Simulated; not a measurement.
# Ni3Ge: tests of the settings, part 2 of 4

The task, for Ni3Ge: relax the cell with several choices of dispersion correction.

DFT PBEsol, scalar-relativistic, plane waves, PAW for the base; runs at other levels say so in their headings and inputs. Earlier steps stand in the parts before. Steps at another level of theory say so in their titles or inputs.

## 4. Relaxing with dispersion correction D3(BJ)+ATM

The input, input.yaml:

```yaml
crystal:
  lattice:
    - [3.5303341067, 0.0, 0.0]
    - [0.0, 3.5303341067, 0.0]
    - [0.0, 0.0, 3.5303341067]
  atoms:
    - { symbol: Ni, position: [0.5, 0.0, 0.5] }
    - { symbol: Ni, position: [0.0, 0.5, 0.5] }
    - { symbol: Ni, position: [0.5, 0.5, 0.0] }
    - { symbol: Ge, position: [0.0, 0.0, 0.0] }
basis:
  ecutwfc: 420
kpoints:
  mp_grid: { grid: [12, 12, 12] }
hamiltonian:
  xc: pbesol
  dispersion: d3bjatm
scf:
  occupations: { method: gaussian, width: 0.1 }
output:
  forces: true
  stress: true
  eigenvalues: true
relax:
  adjacent_minimum: "off"
  f_tol: 0.01
  max_steps: 60
  cell: { stress_tol: 0.05 }
```

Run with:

```bash
> dft run input.yaml --threads 1 --pin off --max-ram 2560MiB --backend cpu --events-out ev --progress --plain --runs-dir out
```

Standard output:

```text
Warning: RAYON_NUM_THREADS=1 ignored (pool sized by the plan → 1); use --threads N
Engine: dft, x86_64-unknown-linux-gnu
Pseudopotentials: kind: paw
Pseudopotential: Ni, paw, valence charge 18, recommended cutoff 420 eV (normal), Ni.paw
Pseudopotential: Ge, paw, valence charge 14, recommended cutoff 420 eV (normal), Ge.paw
Functional definition: PBEsol
  exchange = pbesol_x
  correlation = pbesol_c
Crystal: 4 atoms, lattice volume = 43.999 Å³
Basis set: ecut = 420 eV, 847 PW (Γ), exchange–correlation on 48×48×48 points (8 copies of the dense FFT grid, shifted against one another)
Bands: 41, of which v1, the nominal top of the filled ones, is band 34 counted from 1 (33 counted from 0)
Symmetry: 48 space group operations
Space group: Pm-3m (ITA 221), of the structure as read, at distance tolerance 3.5e-5 Å
k-points: 84 of 1728
Non-local potential: Ni, projectors of the file, l = 0: 3, l = 1: 2, l = 2: 3, l = 3: 1
Non-local potential: Ge, projectors of the file, l = 0: 2, l = 1: 2, l = 2: 3, l = 3: 1
PAW form: soft (Blöchl's): semilocal exchange-correlation on the pseudo side does not see the compensation charge
PAW frozen core: Ni, regenerated for the run's functional, and the local potential with it (the file was generated under x = pbe(κ = 0.804, μ = 0.2195149727645171), c = pbe(β = 0.06672455060314922))
PAW frozen core: Ge, regenerated for the run's functional, and the local potential with it (the file was generated under x = pbe(κ = 0.804, μ = 0.2195149727645171), c = pbe(β = 0.06672455060314922))
PAW one-centre angular grid: Ni, 590 points (default); XC on 64 Gauss nodes
PAW one-centre angular grid: Ge, 590 points (default); XC on 64 Gauss nodes
Initial density: superposition of atomic densities (neutral atoms: chi_scale 0, normalization atom), corrected by the library's trained network
Initial wavefunctions: pseudopotential atomic-orbital guess
Functional: x = pbesol(κ = 0.804, μ = 0.12345679012345678), c = pbesol(β = 0.046)
SCF iter   1: F=—  HF=-21671.379147 eV  |F-HF|=—  |Δ(HF+E_count)|=         —  Δρ=2.01e-2  dr2=9.21e-2  ethr=1.77e-3  ⟨swp⟩=5.6  Hψ=11047  notcnv=0  defer=31
preconditioner: auto → Kerker (q_TF=auto, 2.934 Å⁻¹)  [metal: Δε(μ)=0.028 eV  Ē_g=13.221 eV  σ=0.100 eV  W_gap=0.15  n_scr=18 (ndim 8)  ℏωp=37.1 eV  f_vac=0.000  D(μ)=2.13/eV (n_scr^D=18)]
SCF iter   2: F=—  HF=-21671.362210 eV  |F-HF|=—  |Δ(HF+E_count)|=   1.69e-2  Δρ=4.83e-3  dr2=5.75e-3  ethr=1.36e-4  ⟨swp⟩=2.4  Hψ=6379  notcnv=0  defer=141
SCF iter   3: F=—  HF=-21671.361037 eV  |F-HF|=—  |Δ(HF+E_count)|=   1.17e-3  Δρ=1.45e-3  dr2=6.87e-4  ethr=8.45e-6  ⟨swp⟩=1.6  Hψ=3744  notcnv=0  defer=141
SCF iter   4: F=—  HF=-21671.360798 eV  |F-HF|=—  |Δ(HF+E_count)|=   2.39e-4  Δρ=3.43e-4  dr2=6.85e-5  ethr=1.01e-6  ⟨swp⟩=2.0  Hψ=4653  notcnv=0  defer=141
SCF iter   5: F=—  HF=-21671.360792 eV  |F-HF|=—  |Δ(HF+E_count)|=   5.76e-6  Δρ=2.63e-4  dr2=4.12e-5  ethr=1.01e-7  ⟨swp⟩=2.2  Hψ=4628  notcnv=0  defer=141
SCF iter   6: F=—  HF=-21671.360779 eV  |F-HF|=—  |Δ(HF+E_count)|=   1.30e-5  Δρ=5.57e-5  dr2=2.07e-6  ethr=6.07e-8  ⟨swp⟩=2.0  Hψ=4433  notcnv=0  defer=141
SCF iter   7: F=-21671.360779 eV  HF=-21671.360779 eV  |F-HF|=1.13e-7  |Δ(HF+E_count)|=   1.93e-7  Δρ=1.39e-5  dr2=9.69e-8  ethr=1.47e-10  ⟨swp⟩=7.7  Hψ=16810  notcnv=0
SCF 1 converged in 7 iterations: F = -21671.360779 eV  dr2 = 9.69e-8
relax step   1: F+E_penalty+E_count = -21671.36077898 eV  Δ(F+E_penalty+E_count) = +0.000e0 eV  max|allowed force component| = 2.133e-28 eV/Å  Δτ_max = 0.0000 Å  P = -5.935 GPa  Ω = 43.999 Å³  (7 SCF iters, dr2 threshold 1.00e-7 eV, accepted)
Crystal: 4 atoms, lattice volume = 43.312 Å³
Initial density: handed on by an earlier stage of this run
Initial wavefunctions: those handed on with the density
iter 1 solved again at ethr=1.38e-6 eV; its pass at ethr=3.10e-3 eV (dr2=9.36e-4 eV) is discarded
SCF iter   1: F=—  HF=-21671.379647 eV  |F-HF|=—  |Δ(HF+E_count)|=         —  Δρ=1.68e-3  dr2=8.08e-4  ethr=1.38e-6  ⟨swp⟩=1.8  Hψ=14891  notcnv=0
preconditioner: auto → Kerker (q_TF=auto, 2.941 Å⁻¹)  [metal: Δε(μ)=0.031 eV  Ē_g=13.371 eV  σ=0.100 eV  W_gap=0.17  n_scr=18 (ndim 8)  ℏωp=37.4 eV  f_vac=0.000  D(μ)=2.05/eV (n_scr^D=18)]
SCF iter   2: F=—  HF=-21671.379506 eV  |F-HF|=—  |Δ(HF+E_count)|=   1.42e-4  Δρ=6.61e-4  dr2=2.12e-4  ethr=1.19e-6  ⟨swp⟩=1.4  Hψ=3983  notcnv=0
SCF iter   3: F=—  HF=-21671.379444 eV  |F-HF|=—  |Δ(HF+E_count)|=   6.20e-5  Δρ=2.30e-4  dr2=4.50e-5  ethr=3.11e-7  ⟨swp⟩=2.0  Hψ=4166  notcnv=0
SCF iter   4: F=—  HF=-21671.379431 eV  |F-HF|=—  |Δ(HF+E_count)|=   1.29e-5  Δρ=1.49e-4  dr2=1.06e-5  ethr=6.62e-8  ⟨swp⟩=2.0  Hψ=4794  notcnv=0
SCF iter   5: F=—  HF=-21671.379428 eV  |F-HF|=—  |Δ(HF+E_count)|=   2.74e-6  Δρ=4.02e-5  dr2=8.11e-7  ethr=1.56e-8  ⟨swp⟩=2.0  Hψ=4031  notcnv=0
SCF iter   6: F=-21671.379428 eV  HF=-21671.379428 eV  |F-HF|=4.31e-8  |Δ(HF+E_count)|=   4.33e-7  Δρ=1.55e-5  dr2=4.30e-8  ethr=5.88e-10  ⟨swp⟩=5.1  Hψ=14538  notcnv=0
SCF 2 converged in 6 iterations: F = -21671.379428 eV  dr2 = 4.30e-8
relax step   2: F+E_penalty+E_count = -21671.37942755 eV  Δ(F+E_penalty+E_count) = -1.865e-2 eV  max|allowed force component| = 6.508e-30 eV/Å  Δτ_max = 0.0000 Å  P = -2.589 GPa  Ω = 43.312 Å³  energy of the carried Pulay correction = +2.593e-4 eV  (6 SCF iters, dr2 threshold 4.00e-7 eV, accepted)
Crystal: 4 atoms, lattice volume = 42.795 Å³
iter 1 solved again at ethr=7.72e-7 eV; its pass at ethr=3.10e-3 eV (dr2=5.25e-4 eV) is discarded
SCF iter   1: F=—  HF=-21671.383734 eV  |F-HF|=—  |Δ(HF+E_count)|=         —  Δρ=1.28e-3  dr2=4.64e-4  ethr=7.72e-7  ⟨swp⟩=1.9  Hψ=14999  notcnv=0
preconditioner: auto → Kerker (q_TF=auto, 2.947 Å⁻¹)  [metal: Δε(μ)=0.030 eV  Ē_g=13.465 eV  σ=0.100 eV  W_gap=0.17  n_scr=18 (ndim 8)  ℏωp=37.7 eV  f_vac=0.000  D(μ)=2.03/eV (n_scr^D=18)]
SCF iter   2: F=—  HF=-21671.383655 eV  |F-HF|=—  |Δ(HF+E_count)|=   7.87e-5  Δρ=5.07e-4  dr2=1.21e-4  ethr=6.83e-7  ⟨swp⟩=1.2  Hψ=3746  notcnv=0
SCF iter   3: F=—  HF=-21671.383626 eV  |F-HF|=—  |Δ(HF+E_count)|=   2.87e-5  Δρ=1.74e-4  dr2=2.50e-5  ethr=1.78e-7  ⟨swp⟩=2.2  Hψ=4213  notcnv=0
SCF iter   4: F=—  HF=-21671.383619 eV  |F-HF|=—  |Δ(HF+E_count)|=   7.15e-6  Δρ=1.17e-4  dr2=6.33e-6  ethr=3.67e-8  ⟨swp⟩=2.0  Hψ=4805  notcnv=0
SCF iter   5: F=—  HF=-21671.383618 eV  |F-HF|=—  |Δ(HF+E_count)|=   1.54e-6  Δρ=2.53e-5  dr2=3.36e-7  ethr=9.30e-9  ⟨swp⟩=2.0  Hψ=4051  notcnv=0
SCF iter   6: F=-21671.383618 eV  HF=-21671.383618 eV  |F-HF|=1.97e-8  |Δ(HF+E_count)|=   2.23e-7  Δρ=1.21e-5  dr2=2.56e-8  ethr=4.94e-10  ⟨swp⟩=5.1  Hψ=13841  notcnv=0
SCF 3 converged in 6 iterations: F = -21671.383618 eV  dr2 = 2.56e-8
relax step   3: F+E_penalty+E_count = -21671.38361760 eV  Δ(F+E_penalty+E_count) = -4.190e-3 eV  max|allowed force component| = 4.240e-30 eV/Å  Δτ_max = 0.0000 Å  P = +0.146 GPa  Ω = 42.795 Å³  energy of the carried Pulay correction = +4.572e-4 eV  (6 SCF iters, dr2 threshold 4.00e-7 eV, accepted)
Crystal: 4 atoms, lattice volume = 42.823 Å³
iter 1 solved again at ethr=1.99e-9 eV; its pass at ethr=3.10e-3 eV (dr2=1.35e-6 eV) is discarded
SCF iter   1: F=—  HF=-21671.383614 eV  |F-HF|=—  |Δ(HF+E_count)|=         —  Δρ=6.14e-5  dr2=1.16e-6  ethr=1.99e-9  ⟨swp⟩=2.2  Hψ=14098  notcnv=0
preconditioner: auto → Kerker (q_TF=auto, 2.947 Å⁻¹)  [metal: Δε(μ)=0.030 eV  Ē_g=13.467 eV  σ=0.100 eV  W_gap=0.17  n_scr=18 (ndim 8)  ℏωp=37.6 eV  f_vac=0.000  D(μ)=2.03/eV (n_scr^D=18)]
SCF iter   2: F=—  HF=-21671.383619 eV  |F-HF|=—  |Δ(HF+E_count)|=   5.54e-6  Δρ=2.45e-5  dr2=2.90e-7  ethr=1.70e-9  ⟨swp⟩=2.5  Hψ=5144  notcnv=0
SCF iter   3: F=—  HF=-21671.383619 eV  |F-HF|=—  |Δ(HF+E_count)|=   5.62e-8  Δρ=9.70e-6  dr2=7.41e-8  ethr=4.27e-10  ⟨swp⟩=2.7  Hψ=5068  notcnv=0
iter 4 did not close the SCF: its close was put off for the readings that it lacked (scf_convergence_deferred on its scf_iter line)
SCF iter   4: F=-21671.383619 eV  HF=-21671.383619 eV  |F-HF|=1.33e-8  |Δ(HF+E_count)|=   2.08e-8  Δρ=5.00e-6  dr2=1.10e-8  ethr=1.09e-10  ⟨swp⟩=2.0  Hψ=4739  notcnv=0
iter 5 did not close the SCF: its close was put off for the readings that it lacked (scf_convergence_deferred on its scf_iter line)
SCF iter   5: F=-21671.383619 eV  HF=-21671.383619 eV  |F-HF|=8.91e-10  |Δ(HF+E_count)|=   3.15e-9  Δρ=1.00e-6  dr2=5.97e-10  ethr=1.61e-11  ⟨swp⟩=2.0  Hψ=4060  notcnv=0
SCF iter   6: F=-21671.383619 eV  HF=-21671.383619 eV  |F-HF|=2.91e-11  |Δ(HF+E_count)|=  4.37e-11  Δρ=8.35e-7  dr2=1.37e-10  ethr=1.00e-12  ⟨swp⟩=2.0  Hψ=9943  notcnv=0
SCF 4 converged in 6 iterations: F = -21671.383619 eV  dr2 = 1.37e-10
relax step   4: F+E_penalty+E_count = -21671.38361938 eV  Δ(F+E_penalty+E_count) = -1.782e-6 eV  max|allowed force component| = 1.640e-29 eV/Å  Δτ_max = 0.0000 Å  P = -0.003 GPa  Ω = 42.823 Å³  energy of the carried Pulay correction = +4.466e-4 eV  (6 SCF iters, dr2 threshold 5.36e-8 eV, accepted)
Initial wavefunctions: pseudopotential atomic-orbital guess (no wavefunctions were taken with the density)
iter 1 solved again at ethr=3.30e-8 eV; its pass at ethr=3.10e-3 eV (dr2=2.24e-5 eV) is discarded
SCF iter   1: F=—  HF=-21671.383132 eV  |F-HF|=—  |Δ(HF+E_count)|=         —  Δρ=4.12e-5  dr2=9.57e-8  ethr=3.30e-8  ⟨swp⟩=3.2  Hψ=21229  notcnv=0
SCF iter   2: F=—  HF=-21671.383143 eV  |F-HF|=—  |Δ(HF+E_count)|=   1.12e-5  Δρ=2.82e-5  dr2=1.57e-7  ethr=1.41e-10  ⟨swp⟩=2.1  Hψ=6382  notcnv=0
SCF iter   3: F=—  HF=-21671.383143 eV  |F-HF|=—  |Δ(HF+E_count)|=   1.78e-8  Δρ=1.04e-5  dr2=2.14e-8  ethr=1.41e-10  ⟨swp⟩=2.0  Hψ=5211  notcnv=0
SCF iter   4: F=—  HF=-21671.383143 eV  |F-HF|=—  |Δ(HF+E_count)|=   4.79e-9  Δρ=2.93e-6  dr2=2.12e-9  ethr=3.14e-11  ⟨swp⟩=2.0  Hψ=5306  notcnv=0
SCF iter   5: F=—  HF=-21671.383143 eV  |F-HF|=—  |Δ(HF+E_count)|=  5.09e-11  Δρ=5.13e-7  dr2=5.16e-11  ethr=3.11e-12  ⟨swp⟩=2.1  Hψ=5076  notcnv=0
SCF iter   6: F=-21671.383143 eV  HF=-21671.383143 eV  |F-HF|=2.91e-11  |Δ(HF+E_count)|=  2.69e-10  Δρ=2.48e-7  dr2=3.31e-11  ethr=1.00e-12  ⟨swp⟩=4.9  Hψ=12917  notcnv=0
SCF 5 converged in 6 iterations: F = -21671.383143 eV  dr2 = 3.31e-11
relax step   5: F+E_penalty+E_count = -21671.38314343 eV  Δ(F+E_penalty+E_count) = +4.759e-4 eV  max|allowed force component| = 1.328e-29 eV/Å  Δτ_max = 0.0000 Å  P = +0.010 GPa  Ω = 42.823 Å³  stress off target by 9.55e-3 GPa  SCF on the basis re-selected at this cell (its energy is not comparable with the rows above)  (6 SCF iters)
basis re-selected at this cell: Δ(F+E_penalty+E_count) = +4.759e-4 eV, ΔP = +0.012 GPa vs the last step (what re-selecting the basis moved, of the pressure what is left beyond the Pulay correction that the steps carried, after the strain that the cell walked since its last selection, with what the two solves' SCF thresholds leave and, on support functions, any second-order correction that the steps lacked; it is no measure of the basis error at this ecutwfc). This SCF's stress stands 9.55e-3 GPa from its target on what of the cell is left free (relax.cell.stress_tol is 5.00e-2 GPa) and its largest allowed force component is 1.33e-29 eV/Å (relax.f_tol is 1.00e-2 eV/Å): within both
SCF converged after 6 iterations
Free energy (F): -21671.383143 eV
Harris-Foulkes:  -21671.383143 eV  (|F-HF|=2.91e-11)
Internal energy: -21671.372990 eV  (E = F + TS)
E sigma→0 (E₀):  -21671.378067 eV
Entropy (-TS):   -0.010154 eV (-2.538 meV/atom)
Fermi energy:    19.194212 eV
--- Per-component energies (eV) ---
  E_band       = -800.431239
  E_kinetic    = 971.460091
  E_local      = -12011.873824  (includes V_loc(G=0)·N_el)
  E_nonlocal   = 2336.630377
  E_hartree    = 5098.932473
  E_xc         = -332.752481
  E_vxc        = -398.589754  (∫ρ·V_xc dr)
  E_paw        = -6770.767608  (= ΣΔE_a)
  E_vpaw       = -1895.924763  (= ΣTr[D̂ρ^β])
  E_aug_tail   = 0.001783  (compensation charges beyond the density's cutoff)
  E_ewald      = -10962.908312
  E_disp       = -1.605293  (pairwise vdW)
  E_core_change = 1.509803  (= ΣΔE_core)
  E_smearing   = -0.010154  (= −TS)
  E_closure    = 0.000000  (closes the sum)
  Σ components = -21671.383143   (vs F -21671.383143, Δ=0.00e0)
--- Forces (eV/Å), atoms counted from 1 ---
  atom   1  Ni     0.00000000    -0.00000000    -0.00000000
  atom   2  Ni     0.00000000     0.00000000    -0.00000000
  atom   3  Ni    -0.00000000    -0.00000000     0.00000000
  atom   4  Ge     0.00000000     0.00000000     0.00000000
  max |Σ_I F_I| component: 1.26e-29 eV/Å
--- Stress (GPa, compression-positive) ---
        0.009551      -0.000000       0.000000
       -0.000000       0.009551       0.000000
        0.000000       0.000000       0.009551
  P = ⅓ Tr σ = 0.0096 GPa (0.096 kbar)
--- Band table (eV; the first three rows and the last of 84) ---
  k-point 0: bands = ["-83.6741", "-83.6363", "-83.6363", "-44.3030", "-44.3030", "-44.3030", "-44.2436", "-44.2436", "-44.2436", "-44.0753", "-44.0753", "-44.0753", "-5.4825", "-5.4825", "-5.4660", "-5.4660", "-5.4660", "6.3524", "14.0961", "15.1961", "15.1961", "15.6299", "15.6299", "15.6299", "17.6711", "17.6711", "17.6711", "18.1288", "18.1288", "18.1288", "18.5845", "18.5845", "18.9003", "19.2274", "19.2274", "19.2274", "23.3690", "26.1975", "26.1975", "29.8659", "29.8659"]
  k-point 1: bands = ["-83.6735", "-83.6369", "-83.6363", "-44.3016", "-44.3016", "-44.3012", "-44.2440", "-44.2440", "-44.2437", "-44.0774", "-44.0762", "-44.0762", "-5.4821", "-5.4805", "-5.4660", "-5.4660", "-5.4659", "6.4335", "14.1084", "15.0490", "15.2527", "15.6168", "15.6168", "15.6502", "17.4200", "17.4200", "17.6471", "17.8573", "18.3188", "18.3188", "18.5844", "18.5892", "18.8649", "19.2275", "19.3717", "19.3717", "23.6142", "26.1908", "26.4843", "29.6175", "29.6904"]
  k-point 2: bands = ["-83.6718", "-83.6385", "-83.6363", "-44.2978", "-44.2978", "-44.2960", "-44.2453", "-44.2453", "-44.2440", "-44.0834", "-44.0787", "-44.0787", "-5.4811", "-5.4750", "-5.4659", "-5.4659", "-5.4656", "6.6729", "13.9867", "14.7290", "15.4164", "15.5713", "15.5713", "15.7081", "17.1200", "17.1200", "17.4473", "17.5790", "18.3803", "18.3803", "18.5091", "18.5790", "18.7645", "19.2277", "19.8732", "19.8732", "23.9722", "26.1710", "27.3405", "29.0035", "29.0035"]
  k-point 83: bands = ["-83.6487", "-83.6487", "-83.6487", "-44.3281", "-44.3281", "-44.3281", "-44.2496", "-44.1871", "-44.1871", "-44.1871", "-44.0419", "-44.0419", "-5.4804", "-5.4804", "-5.4804", "-5.4384", "-5.4384", "9.9998", "14.9049", "14.9049", "14.9049", "15.1900", "15.1900", "15.1900", "16.9100", "16.9100", "16.9100", "17.7939", "17.7939", "17.7939", "17.9773", "17.9773", "18.5209", "18.9859", "18.9859", "18.9859", "19.9908", "23.5106", "23.5106", "23.5106", "36.8557"]
--- Relaxed structure (4 steps of the walk, 4 accepted, 1 SCFs on fresh bases) ---
  F+E_penalty+E_count = -21671.38314343 eV   max|allowed force component| = 1.328e-29 eV/Å   (the final SCF, on the basis selected at the relaxed cell)
  cell:  # Å, volume = 42.8228 Å³
    - [3.4985782303160846, 8.82717891177483e-35, 5.456801509097168e-34]
    - [3.4506244836937977e-34, 3.4985782303160846, 0.0]
    - [5.456801509097168e-34, 0.0, 3.4985782303160846]
  atoms:
    - { symbol: Ni, position: [0.5, -6.819219818241443e-36, 0.5] }
    - { symbol: Ni, position: [9.660561408980174e-35, 0.5, 0.5] }
    - { symbol: Ni, position: [0.5, 0.5, -1.3638439636116514e-35] }
    - { symbol: Ge, position: [-5.796336845368545e-35, -3.409609909031882e-35, -4.546146545389417e-36] }
```

Run time: 66 s. Hardware: 1 thread of Intel Xeon at 2.50GHz (Skylake/Cascade Lake), shared host; peak memory 0.45 GiB.

Relaxation path:

| step | E - E(step 1) (eV/cell) | largest force component (eV/Å) | pressure (GPa) | volume (Å³) |
| --- | --- | --- | --- | --- |
| 1 | 0.0000 | 0.0000 | -5.94 | 44.00 |
| 2 | -0.0186 | 0.0000 | -2.59 | 43.31 |
| 3 | -0.0228 | 0.0000 | 0.15 | 42.80 |
| 4 | -0.0228 | 0.0000 | 0.00 | 42.82 |
| 5 | -0.0224 | 0.0000 | 0.01 | 42.82 |

Step 1 is the start. Step 5 repeats the geometry before it on a plane-wave basis chosen anew for that cell, so its energy need not be comparable with the rows above.

|  | before | after | change |
| --- | --- | --- | --- |
| a (Å) | 3.530 | 3.499 | -0.9 % |
| b (Å) | 3.530 | 3.499 | -0.9 % |
| c (Å) | 3.530 | 3.499 | -0.9 % |
| volume (Å³/atom) | 11.00 | 10.71 | -2.7 % |
| shortest distance (Å) | 2.496 | 2.474 | -0.9 % |
| space group (0.01 Å) | Pm-3m | Pm-3m | same |

Forces and stress were held to the start's 48 operations: a distortion of lower symmetry was not tested.

This run gives -5417.8445 eV/atom at zero smearing, volume 10.71 Å³/atom and no gap on the mesh.

[end of part 2 of 4]
